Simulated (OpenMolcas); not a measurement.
# Pt⁵⁺ among point charges: CASSCF and CASPT2 levels and susceptibility

How does a field of 6 point charges split the states of Pt⁵⁺, and what χT follows?

The numbers are computed with OpenMolcas 26.06 (state-averaged CASSCF and CASPT2, spin-orbit coupling by RASSI with atomic mean-field integrals), except any that are marked as measured or tabulated.

**1. The system**

- Species: Pt⁵⁺ (platinum, Z = 78, 73 electrons)
- Basis: ANO-RCC-VDZP [7s6p4d2f], 59 functions
- Scalar Hamiltonian: DKH2, point nucleus
- Inactive shells: 1s 2s 2p 3s 3p 3d 4s 4p 4d 4f 5s 5p
- Active space: 5 electrons in 5 orbitals (5d)
- Some configurations of this space: 5d⁵
- Orbitals: optimised for each spin and parity, averaged over all roots

The outer shells:

5d5
```
5d [↑ ][↑ ][↑ ][↑ ][↑ ]
```

The ion sits among 6 point charges of -1.7 e arranged as an octahedron (Oh), 2.07 Å from the ion.

The work runs as a chain of OpenMolcas steps in one folder; each step below is one input file. Labels, J, g values, rates, χT and fits are worked out afterwards by a script from the matrices that RASSI stores. The input lists half of the charges; inversion (Group=XYZ) makes the rest.

**2. GATEWAY and SEWARD: basis and integrals**

Input file a.inp:

```
&GATEWAY
Coord
1

Pt 0.0 0.0 0.0
Basis=ANO-RCC-VDZP
Group=XYZ
NoMove
AngMom=0.0 0.0 0.0
AMFI
XField
3 Angstrom 0
2.070000 0.000000 0.000000 -1.700000
0.000000 2.070000 0.000000 -1.700000
0.000000 0.000000 2.070000 -1.700000
&SEWARD
```

Command:

```
$ OMP_NUM_THREADS=1 MOLCAS_MEM=1689 MOLCAS_PROJECT=a pymolcas a.inp > a.log
```

Output:

```text
Basis set label: PT.ANO-RCC...7S6P4D2F.

      Electronic valence basis set:
      ------------------
      Associated Effective Charge  78.000000 au
      Associated Actual Charge     78.000000 au
      Nuclear Model: Point charge

      Shell  nPrim  nBasis  Cartesian Spherical Contaminant
         s      24       7        X
         p      21       6        X
         d      15       4                 X
         f      11       2                 X
                  Relativistic Douglas-Kroll-Hess integrals:
                    - DKH order of Hamiltonian: 2
                    - DKH order of Properties : 0
                  Atomic mean-field integrals
```

**3. Reference wave functions, sextets of even parity, 1 root**

Input file a.inp:

```
&RASSCF
FileOrb=start.orb
Symmetry=1
Spin=6
nActEl=5 0 0
Inactive=15 19
Ras2=5 0
CIRoot=1 1 1
SDav=1
CIMx=300
Iter=120 100
PrWF=0.3
OrbListing=Nothing
MaxOrb=0
>>> COPY $Project.JobIph JOB001
```

start.orb holds the contracted functions of the basis, ordered by shell, or the orbitals of the step before.

Output:

```text
Wave function specifications:
      -----------------------------

      Number of closed shell electrons          68
      Number of electrons in active shells       5
      Max number of holes in RAS1 space          0
      Max nr of electrons in RAS3 space          0
      Number of inactive orbitals               34
      Number of active orbitals                  5
      Number of secondary orbitals              20
      Spin quantum number                      2.5
      State symmetry                             1
Orbital specifications:
      -----------------------

      Symmetry species                           1   2
                                                ag  au
      Frozen orbitals                            0   0
      Inactive orbitals                         15  19
      Active orbitals                            5   0
      RAS1 orbitals                              0   0
      RAS2 orbitals                              5   0
      RAS3 orbitals                              0   0
      Secondary orbitals                         7  13
      Deleted orbitals                           0   0
      Number of basis functions                 27  32
      Number of CSFs                             1
      Number of root(s) required                 1
      Iter CI   SX   CI       RASSCF       Energy    max ROT     max BLB   max BLB  Level Ln srch  Step   QN
          iter iter root      energy       change     param      element    value   shift minimum  type update
 Nr of preliminary CI iterations:   1
      Total energies have been shifted. Add               -18000.00 au
        1   1    6    1  -402.67851820    0.00E+00   2.29E-01*  18  25 1  5.40E-01*  0.00   0.00    SX    NO
        2   1    5    1  -403.32041535   -6.42E-01*  1.62E-02   18  24 2  1.56E-01*  0.00   0.00    SX    NO
        3   1    5    1  -403.34412362   -2.37E-02*  1.01E-02   13  29 2  3.56E-02*  0.00   0.00    SX    NO
        4   1    5    1  -403.34540462   -1.28E-03*  4.19E-03   19  25 2  1.44E-02*  0.00   0.00    SX    NO
        5   1    4    1  -403.34562184   -2.17E-04*  1.33E-03   11  27 2  5.92E-03*  0.00   0.70    QN   YES
        6   1    3    1  -403.34567082   -4.90E-05*  1.61E-05   13  29 2  6.52E-05   0.00   1.01    QN   YES
        7   1    3    1  -403.34567083   -5.52E-09   1.05E-06   18  24 2  6.68E-06   0.00   1.06    QN   YES
      Convergence after  7 iterations
        8   1    3    1  -403.34567083   -3.27E-11   1.05E-06   18  24 2  4.75E-07   0.00   1.06    QN   YES
      Natural orbitals and occupation numbers for root  1
      sym 1:   1.000000   1.000000   1.000000   1.000000   1.000000
::    RASSCF root number  1 Total energy: -18403.34567083
```

**4. Reference wave functions, quartets of even parity, 24 roots**

Input file a.inp:

```
&RASSCF
FileOrb=start.orb
Symmetry=1
Spin=4
nActEl=5 0 0
Inactive=15 19
Ras2=5 0
CIRoot=24 24 1
SDav=24
CIMx=300
Iter=120 100
PrWF=0.3
OrbListing=Nothing
MaxOrb=0
>>> COPY $Project.JobIph JOB002
```

Command:

```
$ OMP_NUM_THREADS=1 MOLCAS_MEM=1689 MOLCAS_PROJECT=a pymolcas a.inp > a.log
```

Output, cut to the lines that bear on the results:

```text
[...]
      Number of active orbitals                  5
[...]
      Spin quantum number                      1.5
[...]
      Active orbitals                            5   0
[...]
      Number of CSFs                            24
      Number of root(s) required                24
[...]
      Convergence after  7 iterations
[...]
      Natural orbitals and occupation numbers for root  1
      sym 1:   1.111158   1.740755   0.253270   1.012802   0.882015
      Natural orbitals and occupation numbers for root  2
      sym 1:   1.013468   1.044137   0.192607   1.804670   0.945117
      Natural orbitals and occupation numbers for root  3
      sym 1:   1.725318   1.012677   0.867183   1.126947   0.267875
::    RASSCF root number  1 Total energy: -18403.22328475
::    RASSCF root number  2 Total energy: -18403.22328475
::    RASSCF root number  3 Total energy: -18403.22328475
[...]
::    RASSCF root number 21 Total energy: -18403.11691347
::    RASSCF root number 22 Total energy: -18403.11069583
::    RASSCF root number 23 Total energy: -18403.11069583
::    RASSCF root number 24 Total energy: -18403.11069583
```

**5. CASSCF: doublets of even parity, 75 roots**

Input file a.inp:

```
&RASSCF
FileOrb=start.orb
Symmetry=1
Spin=2
nActEl=5 0 0
Inactive=15 19
Ras2=5 0
CIRoot=75 75 1
SDav=75
CIMx=300
Iter=120 100
PrWF=0.3
OrbListing=Nothing
MaxOrb=0
>>> COPY $Project.JobIph JOB003
```

Output, cut to the lines that bear on the results:

```text
[...]
      Number of active orbitals                  5
[...]
      Spin quantum number                      0.5
[...]
      Active orbitals                            5   0
[...]
      Number of CSFs                            75
      Number of root(s) required                75
[...]
      Convergence after  7 iterations
[...]
      Natural orbitals and occupation numbers for root  1
      sym 1:   1.800959   0.219414   0.164368   1.033040   1.782218
      Natural orbitals and occupation numbers for root  2
      sym 1:   1.803921   1.025568   0.163971   1.790903   0.215637
      Natural orbitals and occupation numbers for root  3
      sym 1:   1.762656   0.261347   0.147548   1.758441   1.070009
::    RASSCF root number  1 Total energy: -18403.17234287
::    RASSCF root number  2 Total energy: -18403.17234287
::    RASSCF root number  3 Total energy: -18403.17234287
[...]
::    RASSCF root number 27 Total energy: -18403.10712313
::    RASSCF root number 28 Total energy: -18403.10712313
::    RASSCF root number 29 Total energy: -18403.10637419
::    RASSCF root number 30 Total energy: -18403.10637419
```

**6. State interaction with spin-orbit coupling**

Input file a.inp:

```
&RASSI
NrOfJobIphs=3 1 24 75
1
1 2 3 4 5 6 7 8 9 10 11 12 13 14 15 16 17 18 19 20 21 22 23 24
1 2 3 4 5 6 7 8 9 10 11 12 13 14 15 16 17 18 19 20 21 22 23 24 25 26 27
28 29 30 31 32 33 34 35 36 37 38 39 40 41 42 43 44 45 46 47 48 49 50 51
52 53 54 55 56 57 58 59 60 61 62 63 64 65 66 67 68 69 70 71 72 73 74 75
IphNames
JOB001
JOB002
JOB003
EJob
SpinOrbit
DIPRint=1.0
SOCoupling=1000.0
Subsets=2
Property=9
'ANGMOM' 1 'ANGMOM' 2 'ANGMOM' 3 'MLTPL  1' 1 'MLTPL  1' 2 'MLTPL  1' 3
'AMFI' 1 'AMFI' 2 'AMFI' 3
SOProperty=3
'ANGMOM' 1 'ANGMOM' 2 'ANGMOM' 3
```

Output:

```text
SPIN-FREE ENERGIES:
  (Shifted by EMIN (a.u.) =     -18403.3456708265)

 SF State       Relative EMIN(au)   Rel lowest level(eV)    D:o, cm**(-1)      L_eff

     1             0.0000000000        0.0000000000              0.0000         0.0
     2             0.1223860758        3.3302947796          26860.6389         3.4
     3             0.1223860758        3.3302947796          26860.6389         3.4
     4             0.1223860758        3.3302947796          26860.6389         3.4
     5             0.1332048594        3.6246888785          29235.0874         4.0
     6             0.1332048594        3.6246888785          29235.0874         4.0
     7             0.1332048594        3.6246888785          29235.0874         4.0
     8             0.1366405353        3.7181783822          29989.1311         4.0
     9             0.1366405353        3.7181783822          29989.1311         4.0
    10             0.1369279239        3.7259986240          30052.2056         4.0
    11             0.1623778446        4.4185262466          35637.8176         2.1
    12             0.1623778446        4.4185262466          35637.8176         2.1
    13             0.1623778446        4.4185262466          35637.8176         2.1
    14             0.1680210140        4.5720847100          36876.3501         2.0
    15             0.1680210140        4.5720847100          36876.3501         2.0
    16             0.1730253611        4.7082599304          37974.6773         2.1
    17             0.1730253611        4.7082599304          37974.6773         2.1
    18             0.1730253611        4.7082599304          37974.6773         2.1
    26             0.1733279573        4.7164939920          38041.0895         5.2
    27             0.1733279573        4.7164939920          38041.0895         5.2
    28             0.1733279573        4.7164939920          38041.0895         5.2
    29             0.1841811827        5.0118253017          40423.0972         5.5
    30             0.1857017060        5.0532008496          40756.8135         5.7
    31             0.1857017060        5.0532008496          40756.8135         5.7
    32             0.1857017060        5.0532008496          40756.8135         5.7
    33             0.1887651227        5.1365606647          41429.1557         5.6
    34             0.1887651227        5.1365606647          41429.1557         5.6
    35             0.1887651227        5.1365606647          41429.1557         5.6
    36             0.1923633723        5.2344740235          42218.8802         5.9
    37             0.1923633723        5.2344740235          42218.8802         5.9
    38             0.1963676993        5.3434373125          43097.7284         6.0
    39             0.2094773334        5.7001686278          45974.9605         4.1
    40             0.2094773334        5.7001686278          45974.9605         4.1
    41             0.2094773334        5.7001686278          45974.9605         4.1
    42             0.2146642450        5.8413116827          47113.3560         3.2
    43             0.2146642450        5.8413116827          47113.3560         3.2
    44             0.2215490513        6.0286568066          48624.3964         3.6
    45             0.2215490513        6.0286568066          48624.3964         3.6
    46             0.2215490513        6.0286568066          48624.3964         3.6
    19             0.2268550472        6.1730403117          49788.9279         3.0
Eigenvalues of complex Hamiltonian:
   -----------------------------------
  (Shifted by EMIN (a.u.) =     -18403.3456708265)

 SO State       Relative EMIN(au)   Rel lowest level(eV)    D:o, cm**(-1)     J-value

     1            -0.0274635713        0.0000000000              0.0000         2.0
     2            -0.0274635713        0.0000000000              0.0000         2.0
     3            -0.0267196501        0.0202431279            163.2718         1.7
     4            -0.0267196501        0.0202431279            163.2718         2.2
     5            -0.0267196501        0.0202431279            163.2718         2.2
     6            -0.0267196501        0.0202431279            163.2718         1.7
     7             0.0563329853        2.2802204675          18391.2184         2.2
     8             0.0563329853        2.2802204675          18391.2184         2.2
     9             0.0727745583        2.7276184621          21999.7266         1.8
    10             0.0727745583        2.7276184616          21999.7265         2.4
    11             0.0727745583        2.7276184621          21999.7266         1.8
    12             0.0727745583        2.7276184616          21999.7265         2.4
    13             0.0963296154        3.3685842189          27169.4640         2.9
    14             0.0963296154        3.3685842189          27169.4640         2.9
    15             0.0963296154        3.3685842190          27169.4640         3.1
    16             0.0963296154        3.3685842190          27169.4640         3.1
    17             0.0984145925        3.4253193359          27627.0636         2.8
    18             0.0984145925        3.4253193359          27627.0636         2.8
    19             0.1008913400        3.4927150677          28170.6468         3.0
    20             0.1008913400        3.4927150678          28170.6468         3.0
    21             0.1008913400        3.4927150677          28170.6468         3.0
    22             0.1008913400        3.4927150678          28170.6468         3.0
    23             0.1012928088        3.5036395903          28258.7591         2.6
    24             0.1012928088        3.5036395903          28258.7591         2.6
    25             0.1077246535        3.6786590016          29670.3858         3.5
    26             0.1077246535        3.6786590017          29670.3858         3.5
    27             0.1077246535        3.6786590016          29670.3858         3.5
    28             0.1077246535        3.6786590017          29670.3858         3.5
    29             0.1091109070        3.7163808805          29974.6333         4.1
    30             0.1091109070        3.7163808805          29974.6333         4.1
    31             0.1118996316        3.7922659439          30586.6876         4.2
    32             0.1118996316        3.7922659439          30586.6876         4.2
    33             0.1132002659        3.8276580053          30872.1438         4.4
    34             0.1132002659        3.8276580053          30872.1438         4.4
    35             0.1132002659        3.8276580056          30872.1438         3.8
    36             0.1132002659        3.8276580056          30872.1438         3.8
    37             0.1158614680        3.9000730022          31456.2102         3.3
    38             0.1158614680        3.9000730022          31456.2102         3.3
    39             0.1188238255        3.9806828576          32106.3725         3.8
    40             0.1188238255        3.9806828578          32106.3725         3.1
    41             0.1188238255        3.9806828578          32106.3725         3.0
Weights of the five most important spin-orbit-free states for each spin-orbit state.

 SO State  Total energy (au)           Spin-free states, spin, and weights
 -------------------------------------------------------------------------------------------------------
    1        -0.027464       1 2.5  0.8065   18 1.5  0.0283   16 1.5  0.0283   17 1.5  0.0283    3 1.5  0.0234
    2        -0.027464       1 2.5  0.8065   18 1.5  0.0283   16 1.5  0.0283   17 1.5  0.0283    2 1.5  0.0234
    3        -0.026720       1 2.5  0.8249   16 1.5  0.0348   18 1.5  0.0340    2 1.5  0.0300   17 1.5  0.0221
    4        -0.026720       1 2.5  0.8249   17 1.5  0.0386    3 1.5  0.0268   18 1.5  0.0265   16 1.5  0.0259
    5        -0.026720       1 2.5  0.8249   17 1.5  0.0377    3 1.5  0.0278   16 1.5  0.0272   18 1.5  0.0262
    6        -0.026720       1 2.5  0.8249   18 1.5  0.0346   16 1.5  0.0334    2 1.5  0.0303   17 1.5  0.0230
    7         0.056333       1 2.5  0.0931    2 1.5  0.0707    3 1.5  0.0707    4 1.5  0.0707   26 0.5  0.0484
    8         0.056333       1 2.5  0.0931    2 1.5  0.0707    3 1.5  0.0707    4 1.5  0.0707   26 0.5  0.0484
    9         0.072775      12 1.5  0.0795    4 1.5  0.0715    3 1.5  0.0650   13 1.5  0.0633    2 1.5  0.0626
   10         0.072775      11 1.5  0.0929    2 1.5  0.0701    3 1.5  0.0677   43 0.5  0.0619    1 2.5  0.0618
   11         0.072775      12 1.5  0.0795    4 1.5  0.0715    3 1.5  0.0650   13 1.5  0.0633    2 1.5  0.0626
   12         0.072775      11 1.5  0.0929    2 1.5  0.0701    3 1.5  0.0677   43 0.5  0.0620    1 2.5  0.0618
```

These steps: 38 s of run time, 1 thread, shared host.

Spin-free states, with their symmetry labels:

```
state  degeneracy  E (cm-1)  free-ion L (%)
  6A1           1         0         S (100)
  4T1           3     26861          G (73)
  4T2           3     29235          G (96)
   4E           2     29989         G (100)
  4A1           1     30052         G (100)
  4T2           3     35638          D (92)
   4E           2     36876         D (100)
  4T1           3     37975          P (74)
  2T2           3     38041          I (58)
  2A2           1     40423          I (78)
  2T1           3     40757          I (82)
  2T2           3     41429          I (82)
   2E           2     42219          I (92)
  2A1           1     43098         I (100)
  2T2           3     45975          D (44)
   2E           2     47113          D (71)
  2T1           3     48624          F (60)
  4T1           3     49789          F (98)
  4A2           1     50206         F (100)
  2T2           3     50581          G (39)
  4T2           3     51571          F (90)
  2A2           1     51798          F (79)
  2T1           3     52355          H (73)
   2E           2     52520          G (67)
```

With spin-orbit coupling:

```
E (cm-1)  Degeneracy  Label  2S+1               g
     0.0           2     Γ7     6  3.18 3.18 3.18
   163.3           4     Γ8     6                
   18391           2     Γ7     4  1.99 1.99 1.99
   22000           4     Γ8     4                
   27169           4     Γ8     4                
   27627           2     Γ7     4  2.85 2.85 2.85
   28171           4     Γ8     4                
   28259           2     Γ6     4  1.12 1.12 1.12
   29670           4     Γ8     4                
   29975           2     Γ7     4  3.55 3.55 3.55
   30587           2     Γ6     4  3.30 3.30 3.30
   30872           4     Γ8     4                
   31456           2     Γ6     4  1.39 1.39 1.39
   32106           4     Γ8     4                
   32183           4     Γ8     4                
   32823           4     Γ8     4                
   34001           2     Γ7     4  1.98 1.98 1.98
   36942           2     Γ6     4  0.28 0.28 0.28
   37536           2     Γ6     4  0.79 0.79 0.79
   38721           4     Γ8     4                
   40277           2     Γ7     4  0.57 0.57 0.57
   41092           2     Γ7     4  0.49 0.49 0.49
   41707           4     Γ8     4                
   42287           4     Γ8     2
```

The table of states holds 24 of 43 computed; the rest, higher up, is left out. Principal g values are given for doublets only; a zero marks a field direction without first-order Zeeman splitting.

Powder χT (cm³ K/mol): 1.00 at 2 K, 1.08 at 5 K, 1.21 at 10 K, 1.47 at 20 K, 2.24 at 50 K, 3.17 at 100 K, 3.58 at 150 K, 3.76 at 200 K, 3.85 at 250 K, 3.90 at 300 K.

A ligand-field fit to the states below 45000 cm-1 gives 10Dq = 5467 cm-1, B = 971 cm-1 and C = 4042 cm-1 (C/B = 4.16), with a deviation of 62 cm-1.

Orbitals of the lowest block (energies include the constant potential of the surroundings):

```
shell     space  energy (hartree)  mean occupation  ⟨r²⟩ (bohr²)
   1s  inactive        -2890.1059            2.000      0.000375
   2s  inactive         -513.5156            2.000       0.00612
   2p  inactive         -447.2813            6.000       0.00512
   3s  inactive         -123.0119            2.000        0.0398
   3p  inactive         -103.2638            6.000        0.0407
   3d  inactive          -80.7565           10.000        0.0340
   4s  inactive          -27.6585            2.000         0.195
   4p  inactive          -21.0308            6.000         0.220
   4d  inactive          -12.6015           10.000         0.253
   4f  inactive           -3.2423           14.000         0.316
   5s  inactive           -4.2450            2.000          1.03
   5p  inactive           -2.3473            6.000          1.31
   5d      RAS2                              5.000          2.16
```

(Part 1 of 2 ends here.)

Timing: of two timed runs behind this, the shorter took 8.4 s of wall time and the longer 29 s, on one thread of AMD EPYC 7R13 (Zen 3) or Arm Neoverse V1. The machines were shared with other jobs, which can slow a run.
